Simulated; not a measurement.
# BiTe: the effect of target pressure

BiTe:

```
Bi Te
1.0
     2.42271    1.39875    3.31729
    -2.42271    1.39875    3.31729
     0.00000   -2.79750    3.31729
Bi Te
1 1
Direct
  0.50000 0.50000 0.50000
  0.00000 0.00000 0.00000
```

The cell comes from a database or a generator and needn't be the stable form of this composition.

Alike in all runs:

* Program: an electronic-structure code
* Task: relaxation of cell and atoms
* Functional: PBEsol
* Potentials or basis: built-in PAW
* Cutoff: 420 eV (not typed: the program's choice for these potentials)
* k mesh: 7 × 7 × 7
* Occupations: fermi-dirac, width 0.05 eV
* Spin: no spin polarisation

Each run relaxes the cell or the atoms first.

```tsv
target pressure	relaxed volume (Å³/atom)
0 GPa	31.96
2 GPa	30.54
5 GPa	?
10 GPa	25.56
20 GPa	23.48
30 GPa	22.09
```

Question: What does the run with target pressure 5 GPa give?

Answer: Relaxed volume 28.96 Å³/atom.

Worked out: A parabola through the other rows of the relaxed volume, of slope -0.57 Å³/atom per GPa there, gives 28.66 Å³/atom, against the run's 28.96.

Caveats: the plane-wave basis is chosen anew once the cell has moved, so the energies of steps on either side of that aren't comparable; the PAW data sets come from PBE, with cores solved anew for the run's functional, which leaves a small shift of forces and pressure; the volume moved by over 15 % (some runs).

Timing: 6 timed runs behind this (PBEsol cell relaxation; inputs of 2 atoms) took 13 to 41 s of wall time each (median 20 s), on 2 threads of Intel Xeon Platinum 8259CL (Skylake/Cascade Lake). Launch command: `dft run input.yaml --threads 2 --pin off --max-ram 5632MiB --backend cpu --events-out ev --progress --plain --runs-dir out`. The hosts were shared, so the times are rough. The program was a development build.
